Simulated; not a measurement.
# MgB2: response to strain

MgB2 is deformed so: equal xx and yy strain of +1 %. What stress and forces result, by LAPW, PAW and all-electron datasets made for the crystal?

Method: DFT LDA, scalar-relativistic.

### 1 Starting point

The structure is hexagonal, space group P6/mmm (No. 191). Conventional cell: a = 3.085 Å, b = 3.085 Å, c = 3.523 Å, α = 90.00°, β = 90.00°, γ = 120.00°. Around Mg (site symmetry 6/mmm) lie 12 B at 2.51 Å. Around B (site symmetry -6m2) lie 3 B at 1.78 Å and 6 Mg at 2.51 Å.

Coordinates:

```cif
data_structure
_symmetry_space_group_name_H-M 'P 1'
_symmetry_Int_Tables_number 1
_cell_length_a 3.0850
_cell_length_b 3.0850
_cell_length_c 3.5230
_cell_angle_alpha 90.000
_cell_angle_beta 90.000
_cell_angle_gamma 120.000
_cell_volume 29.04
loop_
_atom_site_label
_atom_site_type_symbol
_atom_site_fract_x
_atom_site_fract_y
_atom_site_fract_z
_atom_site_occupancy
Mg1 Mg 0.00000 0.00000 0.00000 1
B1 B 0.33333 0.66667 0.50000 1
B2 B 0.66667 0.33333 0.50000 1
```

Atoms are numbered in the order of the input: Mg1, B2, B3.

### 2 The deformed structure

Space group P6/mmm before, P6/mmm after.

### 3 LAPW, all electrons

input.yaml

```yaml
crystal:
  lattice:
    - [3.1158507126, 0.0, 0.0]
    - [-1.5579253563, 2.6984058715, 0.0]
    - [0.0, 0.0, 3.523]
  atoms:
    - { symbol: Mg, position: [0.0, 0.0, 0.0] }
    - { symbol: B, position: [0.3333333333, 0.6666666667, 0.5] }
    - { symbol: B, position: [0.6666666667, 0.3333333333, 0.5] }
kpoints:
  mp_grid: { grid: [15, 15, 12] }
  band_path:
    path:
      - [0.0, 0.0, 0.0]
      - [0.5, 0.0, 0.0]
      - [0.3333333333, 0.3333333333, 0.0]
      - [0.0, 0.0, 0.0]
      - [0.0, 0.0, 0.5]
      - [0.5, 0.0, 0.5]
      - [0.3333333333, 0.3333333333, 0.5]
      - [0.0, 0.0, 0.5]
      - [0.5, 0.0, 0.5]
    npoints: 5
scf:
  occupations: { method: fermi_dirac, width: 0.05 }
hamiltonian:
  xc: lda
  pseudopotentials: { kind: all_electron, lapw: { basis_error: 0.0005 } }
output:
  forces: true
  stress: true
  eigenvalues: true
```

Launch:

```bash
$ dft run input.yaml --threads 1 --pin off --max-ram 4096MiB --backend cpu --events-out ev --progress --plain --runs-dir out
```

Output (excerpt; [...] marks lines left out):

```text
LAPW: plane waves up to 9.209 Å⁻¹, error target 5.0e-4 eV per atom; small_component_spin mean_spin; B in spheres of 0.899 Å, 5 of its electrons in bands, Dirac shells []; Mg in spheres of 1.095 Å, 10 of its electrons in bands, Dirac shells []
[...]
Pseudopotentials: kind: all_electron
Pseudopotential: Mg, LAPW, valence charge 10, Koelling and Harmon's equation, gaussian nucleus
Pseudopotential: B, LAPW, valence charge 5, Koelling and Harmon's equation, gaussian nucleus
Functional definition: SPW92
[...]
Crystal: 3 atoms, lattice volume = 29.621 Å³
Basis set: ecut = 323.1149640259437 eV, 389 PW (Γ), exchange–correlation at level 2
Bands: 14, of which v1, the nominal top of the filled ones, is band 10 counted from 1 (9 counted from 0)
Symmetry: 24 space group operations
Space group: P6/mmm (ITA 191), of the structure as read, at distance tolerance 3.1e-5 Å
k-points: 189 of 2700
[...]
SCF iter   1: F=—  HF=-6771.510737 eV  |F-HF|=—  |Δ(HF+E_count)|=         —  Δρ=8.40e-2  dr2=4.06e0  ethr=2.03e-2  ⟨swp⟩=2.0  Hψ=19175  notcnv=0
[...]
SCF iter   8: F=-6769.791847 eV  HF=-6769.791847 eV  |F-HF|=5.13e-9  |Δ(HF+E_count)|=   1.56e-7  Δρ=3.21e-6  dr2=5.24e-9  ethr=1.95e-9  ⟨swp⟩=3.0  Hψ=6828  notcnv=0
[...]
NSCF: frozen V_eff on 41 k-points
SCF converged after 8 iterations
Free energy (F): -6769.791847 eV
[...]
E sigma→0 (E₀):  -6769.788413 eV
Entropy (-TS):   -0.006867 eV (-2.289 meV/atom)
Fermi energy:    8.728584 eV
[...]
--- Forces (eV/Å), atoms counted from 1 ---
  atom   1  Mg    -0.00000000    -0.00000000     0.00000000
  atom   2  B     -0.00000000    -0.00000000     0.00000000
  atom   3  B      0.00000000     0.00000000     0.00000000
[...]
--- Stress (GPa, compression-positive) ---
      -12.572100      -0.000000       0.000000
       -0.000000     -12.572100       0.000000
        0.000000       0.000000      -6.591446
  P = ⅓ Tr σ = -10.5785 GPa (-105.785 kbar)
--- Band table (eV; the first three rows and the last of 189) ---
  k-point 0: bands = ["-161.3967", "-161.3841", "-65.7751", "-33.1910", "-33.1910", "-33.1811", "-3.4225", "5.9599", "9.0314", "9.0314", "10.5009", "14.8160", "14.8160", "16.5693"]
[...]
```

It took 28 s on 1 thread of Arm Neoverse V1, shared host; peak memory 0.5 GiB.

In short: pressure -10.58 GPa; no gap.

### 4 Frozen-core PAW

input.yaml

```yaml
crystal:
  lattice:
    - [3.1158507126, 0.0, 0.0]
    - [-1.5579253563, 2.6984058715, 0.0]
    - [0.0, 0.0, 3.523]
  atoms:
    - { symbol: Mg, position: [0.0, 0.0, 0.0] }
    - { symbol: B, position: [0.3333333333, 0.6666666667, 0.5] }
    - { symbol: B, position: [0.6666666667, 0.3333333333, 0.5] }
kpoints:
  mp_grid: { grid: [15, 15, 12] }
scf:
  occupations: { method: fermi_dirac, width: 0.05 }
hamiltonian:
  xc: lda
  pseudopotentials: { kind: paw }
output:
  forces: true
  stress: true
  eigenvalues: true
  efg: { contact_densities: true }
```

Launch:

```bash
$ dft run input.yaml --threads 1 --pin off --max-ram 4096MiB --backend cpu --events-out ev --progress --plain --runs-dir out
```

Output (excerpt; [...] marks lines left out):

```text
[...]
Pseudopotentials: kind: paw
Pseudopotential: Mg, paw, valence charge 10, recommended cutoff 420 eV (normal)
Pseudopotential: B, paw, valence charge 3, recommended cutoff 420 eV (normal)
[... 1 set-up line as earlier in the session ...]
[...]
Crystal: 3 atoms, lattice volume = 29.621 Å³
Basis set: ecut = 420 eV, 563 PW (Γ)
Bands: 12, of which v1, the nominal top of the filled ones, is band 8 counted from 1 (7 counted from 0)
[... 2 set-up lines as earlier in the session ...]
k-points: 189 of 2700
[...]
SCF iter   1: F=—  HF=-2201.533402 eV  |F-HF|=—  |Δ(HF+E_count)|=         —  Δρ=6.51e-3  dr2=4.65e-3  ethr=1.77e-3  ⟨swp⟩=5.2  Hψ=12241  notcnv=0
[...]
SCF iter   6: F=-2201.529445 eV  HF=-2201.529445 eV  |F-HF|=2.38e-10  |Δ(HF+E_count)|=   1.89e-8  Δρ=1.60e-6  dr2=3.40e-10  ethr=3.94e-10  ⟨swp⟩=2.4  Hψ=7746  notcnv=0
[...]
--- Stress (GPa, compression-positive) ---
      -12.547021      -0.000000       0.000000
       -0.000000     -12.547021       0.000000
        0.000000       0.000000      -6.625892
  P = ⅓ Tr σ = -10.5733 GPa (-105.733 kbar)
--- PAW observables at the nuclei: V_zz in 10²¹ V/m², potentials from the cell's mean, atoms counted from 1 ---
  atom   1  Mg V_zz =    -0.259262   η = 0.0000   by run symmetry: allowed
            electrostatic potential = -1102.131480 V   contact ρ = 7714.317896 e/Å³
  atom   2  B  V_zz =    +1.724916   η = 0.0000   by run symmetry: allowed
            electrostatic potential = -325.562271 V   contact ρ = 475.811492 e/Å³
  atom   3  B  V_zz =    +1.724916   η = 0.0000   by run symmetry: allowed
            electrostatic potential = -325.562271 V   contact ρ = 475.811492 e/Å³
--- Band table (eV; the first three rows and the last of 189) ---
  k-point 0: bands = ["-65.7401", "-33.1643", "-33.1643", "-33.1522", "-3.3827", "6.0021", "9.0748", "9.0748", "10.5414", "14.8577", "14.8577", "16.6084"]
[...]
```

It took 4.3 s on 1 thread of Arm Neoverse V1, shared host; peak memory 0.34 GiB.

Result: pressure -10.57 GPa; no gap; Vzz Mg1 -0.26 (η = 0.00), B2 1.72 (η = 0.00) (10²¹ V/m²).

### 5 Datasets made for this crystal

input.yaml, as its differences from that of step 4:

```diff
@@ -15,3 +15,3 @@
   xc: lda
-  pseudopotentials: { kind: paw }
+  pseudopotentials: { kind: all_electron, datasets: crystal }
 output:
```

Launch:

```bash
$ dft run input.yaml --threads 1 --pin off --max-ram 4096MiB --backend cpu --events-out ev --progress --plain --runs-dir out
```

Output (excerpt; [...] marks lines left out):

```text
[...]
[... 1 set-up line as earlier in the session ...]
Pseudopotential: Mg, paw, valence charge 10, recommended cutoff 320 eV (normal), Koelling and Harmon's equation, gaussian nucleus
Pseudopotential: B, paw, valence charge 3, recommended cutoff 320 eV (normal), Koelling and Harmon's equation, gaussian nucleus
[... 1 set-up line as earlier in the session ...]
[...]
Crystal: 3 atoms, lattice volume = 29.621 Å³
Basis set: ecut = 320 eV, 389 PW (Γ)
Bands: 8, of which v1, the nominal top of the filled ones, is band 4 counted from 1 (3 counted from 0)
[... 2 set-up lines as earlier in the session ...]
k-points: 189 of 2700
[...]
SCF iter   1: F=—  HF=-6771.025803 eV  |F-HF|=—  |Δ(HF+E_count)|=         —  Δρ=8.83e-2  dr2=3.99e0  ethr=4.88e-2  ⟨swp⟩=2.0  Hψ=8584  notcnv=0
[...]
--- Stress (GPa, compression-positive) ---
      -12.572628      -0.000000       0.000000
       -0.000000     -12.572628       0.000000
        0.000000       0.000000      -6.592250
  P = ⅓ Tr σ = -10.5792 GPa (-105.792 kbar)
  It holds what live shells' own plane waves past their cutoff add
--- PAW observables at the nuclei: V_zz in 10²¹ V/m², potentials from the cell's mean, atoms counted from 1 ---
  atom   1  Mg V_zz =    -0.259226   η = 0.0000   by run symmetry: allowed
            electrostatic potential = -1100.180532 V   contact ρ = 7718.587912 e/Å³
  atom   2  B  V_zz =    +1.742518   η = 0.0000   by run symmetry: allowed
            electrostatic potential = -323.602484 V   contact ρ = 475.841691 e/Å³
  atom   3  B  V_zz =    +1.742518   η = 0.0000   by run symmetry: allowed
            electrostatic potential = -323.602484 V   contact ρ = 475.841691 e/Å³
--- Band table (eV; the first three rows and the last of 189) ---
  k-point 0: bands = ["-3.4225", "5.9598", "9.0312", "9.0312", "10.5009", "14.8159"]
[...]
```

It took 12 s on 1 thread of Arm Neoverse V1, shared host; peak memory 0.48 GiB.

Result: pressure -10.58 GPa; no gap; Vzz Mg1 -0.26 (η = 0.00), B2 1.74 (η = 0.00) (10²¹ V/m²).

### 6 Stress and forces compared

Stress (GPa, compression positive):

```csv
method,xx,yy,zz,yz,xz,xy
LAPW,-12.57,-12.57,-6.59,0.00,0.00,0.00
PAW,-12.55,-12.55,-6.63,0.00,0.00,0.00
crystal datasets,-12.57,-12.57,-6.59,0.00,0.00,0.00
```

| method | pressure (GPa) | Vzz Mg1 (10²¹ V/m²) | Vzz B2 (10²¹ V/m²) | SCF cycles, by the record's count |
| --- | --- | --- | --- | --- |
| LAPW | -10.58 | – | – | 8 |
| PAW | -10.57 | -0.26 | 1.72 | 6 |
| crystal datasets | -10.58 | -0.26 | 1.74 | 8 |

### 7 Outcome

| quantity | value |
| --- | --- |
| pressure | LAPW -10.58, PAW -10.57, crystal datasets -10.58 GPa |
| largest shear or deviatoric stress (LAPW) | 3.99 GPa |

What this shows: The largest part of the stress beyond the pressure is 3.99 GPa in size, in the zz component; the atoms are carried along and not relaxed. No run of the undeformed cell stands beside it, so pressure and stress hold what the given cell had before the change, as far as its symmetry allows. PAW: stress within 0.04 GPa of LAPW. Crystal datasets: stress within 0.01 GPa of LAPW.
